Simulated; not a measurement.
**SnH2+ (doublet): one geometry, many settings at angle H2–Sn1–H3 = 140.7°**

What do other methods and options give for SnH2+ (doublet) at this geometry, and how long do they take?

Program: an electronic-structure code, Gaussian basis. Level of theory: the settings change from run to run. These are calculated values, not measurements.

15 further runs of the same task are left out: 9 that didn't finish, 6 set aside as unsound or not needed.

**1. What is computed**

The geometry derives from a PBE0/def2-TZVP stationary point (not a proven minimum). One angle is set to the value named; bond lengths are kept. No spin-orbit coupling is included. Elements past krypton take def2 core potentials.

3 atoms, charge 1, spin multiplicity 2.

Atoms are counted from 1 here; the program's logs count them from 0.

Bond lengths: Sn1–H2 1.655 Å, Sn1–H3 1.655 Å. Angles: H2–Sn1–H3 140.7°.

**2. CASCI(1,4)/def2-SVP**

in.yaml

```yaml
crystal:
  periodic: [false, false, false]
  atoms:
    - {symbol: Sn, position_ang: [-0.009295, 0.000000, 0.000000]}
    - {symbol: H, position_ang: [0.547372, 0.000000, -1.558997]}
    - {symbol: H, position_ang: [0.547372, 0.000000, 1.558997]}
basis:
  gaussian: {orbitals: def2-SVP}
total_charge: 1
magnetization: {spin_polarized: false, initial_magnetization: 1}
correlation: {active_space: {window: {electrons: 1, orbitals: 4}, fixed_orbitals: true, states: [{multiplicity: 2, weights: [1, 1, 1, 1]}], root: 1}}
accuracy: high
```

The run is started by

```sh
> dft run in.yaml --threads 1 --pin off --events-out ev --progress --plain --max-ram 2393MiB
```

The program printed:

```text
Functional definition: HF
  name "HF"
  cite "Fock, Z. Phys. 61, 126 (1930) doi:10.1007/BF01340294"
  parent pbe
  exchange = exact_x
  correlation = 0
815 factors; integrals over basis functions are off by at most 3.1e-9 eV
mean field evaluation 1: about -5827.7107 eV, gradient 6.5e0 eV
mean field evaluation 2: about -5827.7349 eV, gradient 6.5e0 eV
mean field evaluation 4: about -5828.1131 eV, gradient 3.9e-1 eV
mean field evaluation 8: about -5828.1149 eV, gradient 2.7e-2 eV
mean field evaluation 16: about -5827.3781 eV, gradient 3.7e0 eV
mean field -5828.11495909 eV, -214.1792743085 hartree, gradient 3.1e-8 eV, S^2 0.750000; 2 other end points of the search recorded, 0 dependent functions left out
reference -5828.11495909 eV, -214.1792743085 hartree; 12, 11 occupied and 24, 25 virtual orbitals, 815 factors
state -5828.11495909 eV, -214.1792743085 hartree
state -5826.21954650 eV, -214.1096191803 hartree
state -5822.45593639 eV, -213.9713090600 hartree
state -5819.50730871 eV, -213.8629489913 hartree
Total energy: -5826.21954650 eV, -214.1096191803 hartree
```

It took 0.91 s on 1 thread of AMD EPYC, shared host.

From the report: 2 determinants; active occupations (of the averaged states) 0.25, 0.25, 0.25, 0.25.

**3. NEVPT4(SD)(5,3)/def2-SVP**

Edit in.yaml of step 2 so:

```diff
@@ -10,3 +10,3 @@
 magnetization: {spin_polarized: false, initial_magnetization: 1}
-correlation: {active_space: {window: {electrons: 1, orbitals: 4}, fixed_orbitals: true, states: [{multiplicity: 2, weights: [1, 1, 1, 1]}], root: 1}}
-accuracy: high
+correlation: {method: fic_nevpt4_sd, electrons: outside_noble_gas, active_space: {window: {electrons: 5, orbitals: 3}}}
+scf: {lower_state_search: off}
```

Same command.

The program printed (excerpt; [...] marks lines left out):

```text
Functional definition: HF
  name "HF"
  cite "Fock, Z. Phys. 61, 126 (1930) doi:10.1007/BF01340294"
  parent pbe
[...]
444 factors; integrals over basis functions are off by at most 4.4e-4 eV
[...]
mean field -5828.11490992 eV, -214.1792725015 hartree, gradient 6.1e-6 eV, S^2 0.750000; 0 other end points of the search recorded, 0 dependent functions left out
reference -5828.11490992 eV, -214.1792725015 hartree; 12, 11 occupied and 24, 25 virtual orbitals, 444 factors
state -5828.11490992 eV, -214.1792725015 hartree
state -5828.11490992 eV, -214.1792725015 hartree; corrected -5830.03198442 eV, -214.2497236900 hartree
Total energy: -5830.03198442 eV, -214.2497236900 hartree
Checks for a lower state left out: stability, starts, cluster_reference, orbital_swaps, neighbouring_geometries, increment
```

Wall time 0.74 s (1 thread of AMD EPYC, shared host).

From the report: 2 determinants; active occupations 2.00, 2.00, 1.00.

**4. MP2 on ROHF/def2-SVP**

Edit in.yaml of step 3 so:

```diff
@@ -10,3 +10,3 @@
 magnetization: {spin_polarized: false, initial_magnetization: 1}
-correlation: {method: fic_nevpt4_sd, electrons: outside_noble_gas, active_space: {window: {electrons: 5, orbitals: 3}}}
-scf: {lower_state_search: off}
+hamiltonian: {pseudopotentials: {relativity: scalar}}
+correlation: {method: mp2, electrons: outside_noble_gas}
```

The command is unchanged.

The program printed (excerpt; [...] marks lines left out):

```text
Functional definition: HF
  name "HF"
  cite "Fock, Z. Phys. 61, 126 (1930) doi:10.1007/BF01340294"
  parent pbe
[...]
444 factors; integrals over basis functions are off by at most 4.4e-4 eV
[...]
mean field -5828.11523321 eV, -214.1792843820 hartree, gradient 6.1e-6 eV, S^2 0.750000; 2 other end points of the search recorded, 0 dependent functions left out
[...]
9 core orbitals not correlated: weight in the atoms' cores, before any rotation towards them, 0.999 or more for the frozen orbitals, at most 0.001 for the correlated occupied ones
reference -5828.11523321 eV, -214.1792843820 hartree; 3, 2 occupied and 24, 25 virtual orbitals, 444 factors
second order -1.48776726 eV of doubles, -0.02251135 eV of singles
Total energy: -5829.62551182 eV, -214.2347860972 hartree
Relativity: scalar
```

It took 0.79 s on 1 thread of AMD EPYC, shared host.

**5. MP2 on ROHF/def2-SVP**

in.yaml

```yaml
crystal:
  periodic: [false, false, false]
  atoms:
    - {symbol: Sn, position_ang: [-0.009295, 0.000000, 0.000000]}
    - {symbol: H, position_ang: [0.547372, 0.000000, -1.558997]}
    - {symbol: H, position_ang: [0.547372, 0.000000, 1.558997]}
basis:
  gaussian: {orbitals: def2-SVP, point_charges: [{charge: 1.00, position_ang: [4.574, 0.966, 0.678]}]}
total_charge: 1
magnetization: {spin_polarized: false, initial_magnetization: 1}
correlation: {method: mp2, electrons: valence}
output: {forces: true}
```

The command is unchanged.

The program printed (excerpt; [...] marks lines left out):

```text
Functional definition: HF
  name "HF"
  cite "Fock, Z. Phys. 61, 126 (1930) doi:10.1007/BF01340294"
  parent pbe
[...]
444 factors; integrals over basis functions are off by at most 4.7e-4 eV
[...]
mean field -5825.09506636 eV, -214.0682952974 hartree, gradient 4.4e-6 eV, S^2 0.750000; 2 other end points of the search recorded, 0 dependent functions left out
[...]
4 core orbitals not correlated: weight in the atoms' cores, before any rotation towards them, 1.000 or more for the frozen orbitals, at most 0.000 for the correlated occupied ones
reference -5825.09506636 eV, -214.0682952974 hartree; 8, 7 occupied and 24, 25 virtual orbitals, 444 factors
second order -2.14135506 eV of doubles, -0.02762756 eV of singles
[...]
Total energy: -5827.26404897 eV, -214.1480039384 hartree
Atom 0 at    -0.009295     0.000000     0.000000 Å, force    -2.114077    -0.200958    -0.101599 eV/Å
Atom 1 at     0.547372     0.000000    -1.558997 Å, force     0.756791     0.040650    -0.400533 eV/Å
Atom 2 at     0.547372     0.000000     1.558997 Å, force     0.775790     0.048587     0.410910 eV/Å
Dipole moment:    -0.012488    -0.020511    -0.034040 e Å
```

Run time: 1 s. Hardware: 1 thread of AMD EPYC, shared host.

**6. MP2 on UHF/def2-SVP**

in.yaml

```yaml
crystal:
  periodic: [false, false, false]
  atoms:
    - {symbol: Sn, position_ang: [-0.009295, 0.000000, 0.000000]}
    - {symbol: H, position_ang: [0.547372, 0.000000, -1.558997]}
    - {symbol: H, position_ang: [0.547372, 0.000000, 1.558997]}
basis:
  gaussian: {orbitals: def2-SVP}
total_charge: 1
magnetization: {spin_polarized: true, initial_magnetization: 1}
correlation: {method: mp2, electrons: all}
```

Same command.

The program printed:

```text
Functional definition: HF
  name "HF"
  cite "Fock, Z. Phys. 61, 126 (1930) doi:10.1007/BF01340294"
  parent pbe
  exchange = exact_x
  correlation = 0
444 factors; integrals over basis functions are off by at most 4.4e-4 eV
mean field evaluation 1: about -5827.7312 eV, gradient 5.7e0 eV
mean field evaluation 2: about -5827.7356 eV, gradient 5.7e0 eV
mean field evaluation 4: about -5828.1561 eV, gradient 4.4e-1 eV
mean field evaluation 8: about -5828.1619 eV, gradient 2.8e-3 eV
mean field evaluation 16: about -5827.3410 eV, gradient 4.2e0 eV
mean field -5828.16191842 eV, -214.1810000320 hartree, gradient 6.1e-7 eV, S^2 0.755319; 2 other end points of the search recorded, 0 dependent functions left out
reference -5828.16191842 eV, -214.1810000320 hartree; 12, 11 occupied and 24, 25 virtual orbitals, 444 factors
second order -2.59683986 eV of doubles, -0.00000000 eV of singles
Total energy: -5830.75875828 eV, -214.2764321366 hartree
```

Run time: 0.7 s. Hardware: 1 thread of AMD EPYC, shared host.

From the report: ⟨S²⟩ of the determinant 0.755 (pure doublet: 0.75).

**7. MRCISD+Q(relaxed)(1,7)/def2-SVP**

Edit in.yaml of step 6 so:

```diff
@@ -9,3 +9,4 @@
 total_charge: 1
-magnetization: {spin_polarized: true, initial_magnetization: 1}
-correlation: {method: mp2, electrons: all}
+magnetization: {spin_polarized: false, initial_magnetization: 1}
+correlation: {method: fic_mrcisd_q_relaxed, electrons: outside_noble_gas, active_space: {window: {electrons: 1, orbitals: 7}}}
+scf: {lower_state_search: off}
```

Same command.

The program printed (excerpt; [...] marks lines left out):

```text
Functional definition: HF
  name "HF"
  cite "Fock, Z. Phys. 61, 126 (1930) doi:10.1007/BF01340294"
  parent pbe
[...]
444 factors; integrals over basis functions are off by at most 4.4e-4 eV
[...]
mean field -5828.11490992 eV, -214.1792725015 hartree, gradient 6.1e-6 eV, S^2 0.750000; 0 other end points of the search recorded, 0 dependent functions left out
reference -5828.11490992 eV, -214.1792725015 hartree; 12, 11 occupied and 24, 25 virtual orbitals, 444 factors
state -5828.11490992 eV, -214.1792725015 hartree
contracted CI cycle   1: correlation 0.00000000 eV, 0.0000000000 hartree, residual 9.87e0 eV
contracted CI cycle   2: correlation -1.88934875 eV, -0.0694322860 hartree, residual 1.78e0 eV
contracted CI cycle   3: correlation -1.96634946 eV, -0.0722620099 hartree, residual 5.04e-1 eV
contracted CI cycle   4: correlation -1.97260491 eV, -0.0724918935 hartree, residual 1.81e-1 eV
contracted CI cycle   5: correlation -1.97350381 eV, -0.0725249272 hartree, residual 6.48e-2 eV
contracted CI cycle   6: correlation -1.97363891 eV, -0.0725298922 hartree, residual 2.58e-2 eV
contracted CI cycle   7: correlation -1.97365467 eV, -0.0725304715 hartree, residual 7.08e-3 eV
contracted CI cycle   8: correlation -1.97365591 eV, -0.0725305168 hartree, residual 2.02e-3 eV
contracted CI cycle   9: correlation -1.97365600 eV, -0.0725305201 hartree, residual 6.20e-4 eV
state -5828.11490992 eV, -214.1792725015 hartree; corrected -5830.19789663 eV, -214.2558208511 hartree
WARN: 6 active orbitals are nearly empty or full. The corrections depend on them more than the energy does, and are more stable in an active space without them
Total energy: -5830.19789663 eV, -214.2558208511 hartree
Checks for a lower state left out: stability, starts, cluster_reference, orbital_swaps, neighbouring_geometries, increment
```

It took 2.1 s on 1 thread of AMD EPYC, shared host.

From the report: 4 determinants; active occupations 1.00, 0.00, 0.00, 0.00, 0.00, 0.00, 0.00. The report marks this result as in doubt.

**8. The runs in one table**

Where basis and cores are those of an earlier FCI/def2-SVP run (-5830.1802 eV), and the state is the same kind, the miss against it is given. † marks a result that the program doubts.

```csv
level,correlated,functions,energy (eV),from FCI (meV),time
"CASCI(1,4)/def2-SVP (excited root 1 of an average)",,36,-5826.2195,,0.91 s
"NEVPT4(SD)(5,3)/def2-SVP",outside noble gas,36,-5830.0320,148.2,0.74 s
MP2 on ROHF/def2-SVP (relativity set),outside noble gas,36,-5829.6255,,0.79 s
MP2 on ROHF/def2-SVP (beside a point charge),valence,36,-5827.2640,,1 s
MP2 on UHF/def2-SVP,all,36,-5830.7588,,0.7 s
"MRCISD+Q(relaxed)(1,7)/def2-SVP †",outside noble gas,36,-5830.1979,-17.7,2.1 s
```

**9. Outcome**

| quantity | value |
| --- | --- |
| runs | 6 |
| quickest | MP2 on UHF/def2-SVP, 0.7 s |
| slowest | MRCISD+Q(relaxed)(1,7)/def2-SVP †, 2.1 s |

In words: Total energies in different bases, with other cores or another treatment of relativity can't be set against each other. MRCISD+Q(relaxed)(1,7)/def2-SVP † took 3 times as long as MP2 on UHF/def2-SVP; the jobs differ in more than the method. Among the correlated runs with a miss given, it spans -18 to +148 meV.
